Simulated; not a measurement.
# C₂H₅ClIn radical: one molecule under many settings, part 2 of 2

Gaussian basis; the settings change from run to run. The steps go on from the part before.

## 6. B3LYP5/def2-TZVPP

Set apart from the defaults: restricted open-shell orbitals, the search for lower states set to full.

The input, in.yaml:

```yaml
crystal:
  periodic: [false, false, false]
  atoms:
    - {symbol: C, position_ang: [-1.934306, 1.046873, 0.154368]}
    - {symbol: In, position_ang: [-0.018518, 0.225566, 0.410069]}
    - {symbol: C, position_ang: [1.319010, -1.022282, -0.681204]}
    - {symbol: Cl, position_ang: [0.875587, 0.894006, 2.491493]}
    - {symbol: H, position_ang: [-2.378987, 1.676058, 0.919572]}
    - {symbol: H, position_ang: [-2.552520, 0.884636, -0.723690]}
    - {symbol: H, position_ang: [1.597042, -1.869772, -0.054056]}
    - {symbol: H, position_ang: [0.871526, -1.381717, -1.607000]}
    - {symbol: H, position_ang: [2.221165, -0.453387, -0.909550]}
basis:
  gaussian: {orbitals: def2-TZVPP}
magnetization: {spin_polarized: false, initial_magnetization: 1}
hamiltonian: {xc: {name: B3LYP5}}
scf: {lower_state_search: full}
output: {forces: true}
```

Run with:

```
$ dft run in.yaml --threads 4 --pin off --events-out ev --progress --plain --max-ram 10444MiB
```

Standard output (excerpt; [...] marks lines left out):

```text
Functional definition: B3LYP5
  name "B3LYP5"
  cite "Stephens, Devlin, Chabalowski & Frisch, J. Phys. Chem. 98, 11623 (1994) doi:10.1021/j100096a001"
  cite "Becke, Phys. Rev. A 38, 3098 (1988) doi:10.1103/PhysRevA.38.3098"
  cite "Lee, Yang & Parr, Phys. Rev. B 37, 785 (1988) doi:10.1103/PhysRevB.37.785"
  cite "Vosko, Wilk & Nusair, Can. J. Phys. 58, 1200 (1980) doi:10.1139/p80-159"
[...]
1433 factors; their error is unknown
[...]
mean field -19849.82041858 eV, -729.4674456913 hartree, gradient 3.2e-5 eV, S^2 0.750000; 6 other end points of the search recorded, 0 dependent functions left out
[...]
reference -19849.82072088 eV, -729.4674568007 hartree; 28, 27 occupied and 196, 197 virtual orbitals, 1433 factors
Total energy: -19849.82072088 eV, -729.4674568007 hartree
Atom 0 at    -1.934306     1.046873     0.154368 Å, force    -0.283645     0.120663    -0.027961 eV/Å
Atom 1 at    -0.018518     0.225566     0.410069 Å, force    -0.076250    -0.015558    -0.106996 eV/Å
Atom 2 at     1.319010    -1.022282    -0.681204 Å, force     0.214946    -0.196845    -0.168138 eV/Å
Atom 3 at     0.875587     0.894006     2.491493 Å, force     0.124320     0.096945     0.297681 eV/Å
Atom 4 at    -2.378987     1.676058     0.919572 Å, force     0.015660    -0.036927    -0.058380 eV/Å
Atom 5 at    -2.552520     0.884636    -0.723690 Å, force     0.031155     0.016031     0.055931 eV/Å
Atom 6 at     1.597042    -1.869772    -0.054056 Å, force    -0.012005     0.033750    -0.038637 eV/Å
Atom 7 at     0.871526    -1.381717    -1.607000 Å, force     0.027542     0.013682     0.043109 eV/Å
Atom 8 at     2.221165    -0.453387    -0.909550 Å, force    -0.041722    -0.031742     0.003392 eV/Å
Dipole moment:    -0.267991    -0.224235    -0.668204 e Å
```

Wall time 24 s (4 threads of Arm Neoverse V1, shared host); peak memory 0.86 GiB.

Largest force 0.337 eV/Å, dipole 3.62 D.

## 7. wB97X-V/def2-TZVP

Options: a grid of angular degree 47, relativity set to none.

Edit in.yaml of step 6 so:

```diff
@@ -13,6 +13,5 @@
 basis:
-  gaussian: {orbitals: def2-TZVPP}
-magnetization: {spin_polarized: false, initial_magnetization: 1}
-hamiltonian: {xc: {name: B3LYP5}}
-scf: {lower_state_search: full}
+  gaussian: {orbitals: def2-TZVP, final_grid: {core_spheres: 20, valence_spheres: 16, degree: 47}}
+magnetization: {spin_polarized: true, initial_magnetization: 1}
+hamiltonian: {xc: {name: wB97X-V}, pseudopotentials: {relativity: none}}
 output: {forces: true}
```

Launched as before.

Standard output (excerpt; [...] marks lines left out):

```text
Functional definition: wB97X-V
  name "wB97X-V"
  cite "Mardirossian & Head-Gordon, Phys. Chem. Chem. Phys. 16, 9904 (2014) doi:10.1039/C3CP54374A"
  cite "Becke, J. Chem. Phys. 107, 8554 (1997) doi:10.1063/1.475007"
  cite "Vydrov & Van Voorhis, J. Chem. Phys. 133, 244103 (2010) doi:10.1063/1.3521275"
[...]
      + integral(e_c_pw_opposite_spin*poly(b97_u_opposite, cos0, cos1)) + vv10(b, c)
1295 factors; their error is unknown
306 factors; integrals over basis functions are off by at most 2.4e-5 eV
[...]
mean field -19849.93420314 eV, -729.4716271968 hartree, gradient 8.1e-5 eV, S^2 0.753695; 0 other end points of the search recorded, 0 dependent functions left out
[...]
reference -19849.93420072 eV, -729.4716271077 hartree; 28, 27 occupied and 151, 152 virtual orbitals, 1295 factors
Total energy: -19849.93420072 eV, -729.4716271077 hartree
Atom 0 at    -1.934306     1.046873     0.154368 Å, force     0.115030    -0.062615     0.002824 eV/Å
Atom 1 at    -0.018518     0.225566     0.410069 Å, force     0.022399     0.017645     0.043466 eV/Å
Atom 2 at     1.319010    -1.022282    -0.681204 Å, force    -0.124950     0.103509     0.078282 eV/Å
Atom 3 at     0.875587     0.894006     2.491493 Å, force    -0.024900    -0.019446    -0.058304 eV/Å
Atom 4 at    -2.378987     1.676058     0.919572 Å, force    -0.030737     0.024262     0.012709 eV/Å
Atom 5 at    -2.552520     0.884636    -0.723690 Å, force    -0.038363     0.010563    -0.019443 eV/Å
Atom 6 at     1.597042    -1.869772    -0.054056 Å, force     0.025531    -0.047363     0.009380 eV/Å
Atom 7 at     0.871526    -1.381717    -1.607000 Å, force     0.008381    -0.032312    -0.047514 eV/Å
Atom 8 at     2.221165    -0.453387    -0.909550 Å, force     0.047609     0.005756    -0.021401 eV/Å
Dipole moment:    -0.276935    -0.227753    -0.682762 e Å
```

Run time: 11 s. Hardware: 4 threads of Arm Neoverse V1, shared host; peak memory 0.73 GiB.

Largest force 0.180 eV/Å, dipole 3.70 D, ⟨S²⟩ 0.754.

## 8. HF/STO-3G

Edit in.yaml of step 7 so:

```diff
@@ -13,5 +13,4 @@
 basis:
-  gaussian: {orbitals: def2-TZVP, final_grid: {core_spheres: 20, valence_spheres: 16, degree: 47}}
+  gaussian: {orbitals: STO-3G}
 magnetization: {spin_polarized: true, initial_magnetization: 1}
-hamiltonian: {xc: {name: wB97X-V}, pseudopotentials: {relativity: none}}
-output: {forces: true}
+hamiltonian: {xc: {name: HF}}
```

The command is unchanged.

Standard output:

```text
Functional definition: HF
  name "HF"
  cite "Fock, Z. Phys. 61, 126 (1930) doi:10.1007/BF01340294"
  parent pbe
  exchange = exact_x
  correlation = 0
666 factors; integrals over basis functions are off by at most 6.3e-5 eV
mean field evaluation 1: about -169123.8033 eV, gradient 1.0e1 eV
mean field evaluation 2: about -169123.8674 eV, gradient 1.0e1 eV
mean field evaluation 4: about -169125.3186 eV, gradient 9.3e-1 eV
mean field evaluation 8: about -169125.3399 eV, gradient 1.6e-2 eV
mean field -169125.33994987 eV, -6215.2416058851 hartree, gradient 4.4e-5 eV, S^2 0.768882; 0 other end points of the search recorded, 0 dependent functions left out
reference -169125.33994987 eV, -6215.2416058851 hartree; 42, 41 occupied and 9, 10 virtual orbitals, 666 factors
Total energy: -169125.33994987 eV, -6215.2416058851 hartree
```

Wall time 0.45 s (4 threads of Arm Neoverse V1, shared host).

⟨S²⟩ 0.769.

## 9. BLYP/def2-TZVPD

Options: D3(BJ) with three-body dispersion.

Edit in.yaml of step 8 so:

```diff
@@ -13,4 +13,5 @@
 basis:
-  gaussian: {orbitals: STO-3G}
+  gaussian: {orbitals: def2-TZVPD}
 magnetization: {spin_polarized: true, initial_magnetization: 1}
-hamiltonian: {xc: {name: HF}}
+hamiltonian: {xc: {name: BLYP}, dispersion: d3bjatm}
+output: {forces: true}
```

Same command.

Standard output (excerpt; [...] marks lines left out):

```text
Functional definition: BLYP
  name "BLYP"
  cite "Becke, Phys. Rev. A 38, 3098 (1988) doi:10.1103/PhysRevA.38.3098"
  cite "Lee, Yang & Parr, Phys. Rev. B 37, 785 (1988) doi:10.1103/PhysRevB.37.785"
[...]
1314 factors; their error is unknown
[...]
mean field -19850.44535189 eV, -729.4904115669 hartree, gradient 2.4e-5 eV, S^2 0.753649; 0 other end points of the search recorded, 0 dependent functions left out
[...]
reference -19850.44576532 eV, -729.4904267600 hartree; 28, 27 occupied and 193, 194 virtual orbitals, 1314 factors
Total energy: -19850.83387362 eV, -729.5046894772 hartree
Atom 0 at    -1.934306     1.046873     0.154368 Å, force    -0.249329     0.118026    -0.003110 eV/Å
Atom 1 at    -0.018518     0.225566     0.410069 Å, force    -0.132178    -0.060987    -0.241466 eV/Å
Atom 2 at     1.319010    -1.022282    -0.681204 Å, force     0.245156    -0.216393    -0.174642 eV/Å
Atom 3 at     0.875587     0.894006     2.491493 Å, force     0.217402     0.167994     0.516917 eV/Å
Atom 4 at    -2.378987     1.676058     0.919572 Å, force    -0.075143     0.104323     0.121787 eV/Å
Atom 5 at    -2.552520     0.884636    -0.723690 Å, force    -0.096911    -0.029607    -0.148263 eV/Å
Atom 6 at     1.597042    -1.869772    -0.054056 Å, force     0.037439    -0.129171     0.100485 eV/Å
Atom 7 at     0.871526    -1.381717    -1.607000 Å, force    -0.081189    -0.048130    -0.139547 eV/Å
Atom 8 at     2.221165    -0.453387    -0.909550 Å, force     0.134753     0.093945    -0.032161 eV/Å
Dipole moment:    -0.265851    -0.222967    -0.663956 e Å
```

It took 6 s on 4 threads of Arm Neoverse V1, shared host; peak memory 0.35 GiB.

Largest force 0.585 eV/Å, dipole 3.60 D, ⟨S²⟩ 0.754.

## 10. B3LYP/def2-mTZVPP

Options: the search for lower states set to full.

Edit in.yaml of step 9 so:

```diff
@@ -13,5 +13,6 @@
 basis:
-  gaussian: {orbitals: def2-TZVPD}
+  gaussian: {orbitals: def2-mTZVPP}
 magnetization: {spin_polarized: true, initial_magnetization: 1}
-hamiltonian: {xc: {name: BLYP}, dispersion: d3bjatm}
+hamiltonian: {xc: {name: B3LYP}}
+scf: {lower_state_search: full}
 output: {forces: true}
```

Same command.

Standard output (excerpt; [...] marks lines left out):

```text
Functional definition: B3LYP
  name "B3LYP"
  cite "Stephens, Devlin, Chabalowski & Frisch, J. Phys. Chem. 98, 11623 (1994) doi:10.1021/j100096a001"
  cite "Becke, Phys. Rev. A 38, 3098 (1988) doi:10.1103/PhysRevA.38.3098"
  cite "Lee, Yang & Parr, Phys. Rev. B 37, 785 (1988) doi:10.1103/PhysRevB.37.785"
  cite "Vosko, Wilk & Nusair, Can. J. Phys. 58, 1200 (1980) doi:10.1139/p80-159"
[...]
1274 factors; integrals over basis functions are off by at most 9.7e-4 eV
[...]
mean field -19855.14884788 eV, -729.6632618562 hartree, gradient 5.8e-5 eV, S^2 0.753992; 3 other end points of the search recorded, 0 dependent functions left out
[...]
reference -19855.14914530 eV, -729.6632727865 hartree; 28, 27 occupied and 98, 99 virtual orbitals, 1274 factors
Total energy: -19855.14914530 eV, -729.6632727865 hartree
Atom 0 at    -1.934306     1.046873     0.154368 Å, force    -0.351381     0.143234    -0.048694 eV/Å
Atom 1 at    -0.018518     0.225566     0.410069 Å, force    -0.087981    -0.041804    -0.165601 eV/Å
Atom 2 at     1.319010    -1.022282    -0.681204 Å, force     0.226808    -0.211299    -0.187079 eV/Å
Atom 3 at     0.875587     0.894006     2.491493 Å, force     0.188727     0.144971     0.447629 eV/Å
Atom 4 at    -2.378987     1.676058     0.919572 Å, force    -0.007331     0.001145    -0.008853 eV/Å
Atom 5 at    -2.552520     0.884636    -0.723690 Å, force    -0.004754     0.005486     0.002389 eV/Å
Atom 6 at     1.597042    -1.869772    -0.054056 Å, force     0.012133    -0.015372    -0.016611 eV/Å
Atom 7 at     0.871526    -1.381717    -1.607000 Å, force     0.012629    -0.011384    -0.008603 eV/Å
Atom 8 at     2.221165    -0.453387    -0.909550 Å, force     0.011151    -0.014977    -0.014576 eV/Å
Dipole moment:    -0.273621    -0.225685    -0.676644 e Å
```

It took 7.5 s on 4 threads of Arm Neoverse V1, shared host; peak memory 0.44 GiB.

Largest force 0.507 eV/Å, dipole 3.67 D, ⟨S²⟩ 0.754.

## 11. All runs side by side

```csv
level,charge,multiplicity,geometry,functions,energy (eV),time
RPBE/def2-SVPD,0,2,"shaken, point charge",139,-19846.375,9 s
RPA/def2-TZVPD,0,2,scaled,221,-19805.363,18 s
r2SCAN0/STO-3G,0,2,relaxed,51,-169217.170,3 s
RPBE/def2-mTZVP,-1,1,relaxed,111,-19855.877,3.2 s
B3LYP5/def2-TZVPP,0,2,relaxed,224,-19849.821,24 s
wB97X-V/def2-TZVP,0,2,relaxed,179,-19849.934,11 s
HF/STO-3G,0,2,relaxed,51,-169125.340,0.45 s
BLYP/def2-TZVPD,0,2,relaxed,221,-19850.834,6 s
B3LYP/def2-mTZVPP,0,2,relaxed,126,-19855.149,7.5 s
```

## 12. Results

The summary covers parts 1 to 2.

| quantity | value |
| --- | --- |
| runs | 9 |
| quickest | HF/STO-3G, 0.45 s |
| slowest | B3LYP5/def2-TZVPP, 24 s |
| spread of total energies, same state and geometry | 149367.3 eV |
| dipole, same state and geometry | 3.60 to 3.70 D |

B3LYP5/def2-TZVPP took 53 times as long as HF/STO-3G. The jobs differ in tasks and options as well as level. The totals spread over 149367 eV; they can't be compared across methods or bases. At the PBE0-D4/def2-TZVP geometry and in the same state, runs without warnings or point charges leave forces up to 2.80 eV/Å (r2SCAN0/STO-3G). At that geometry and state the dipole changes by 3 % between the lowest and highest value.
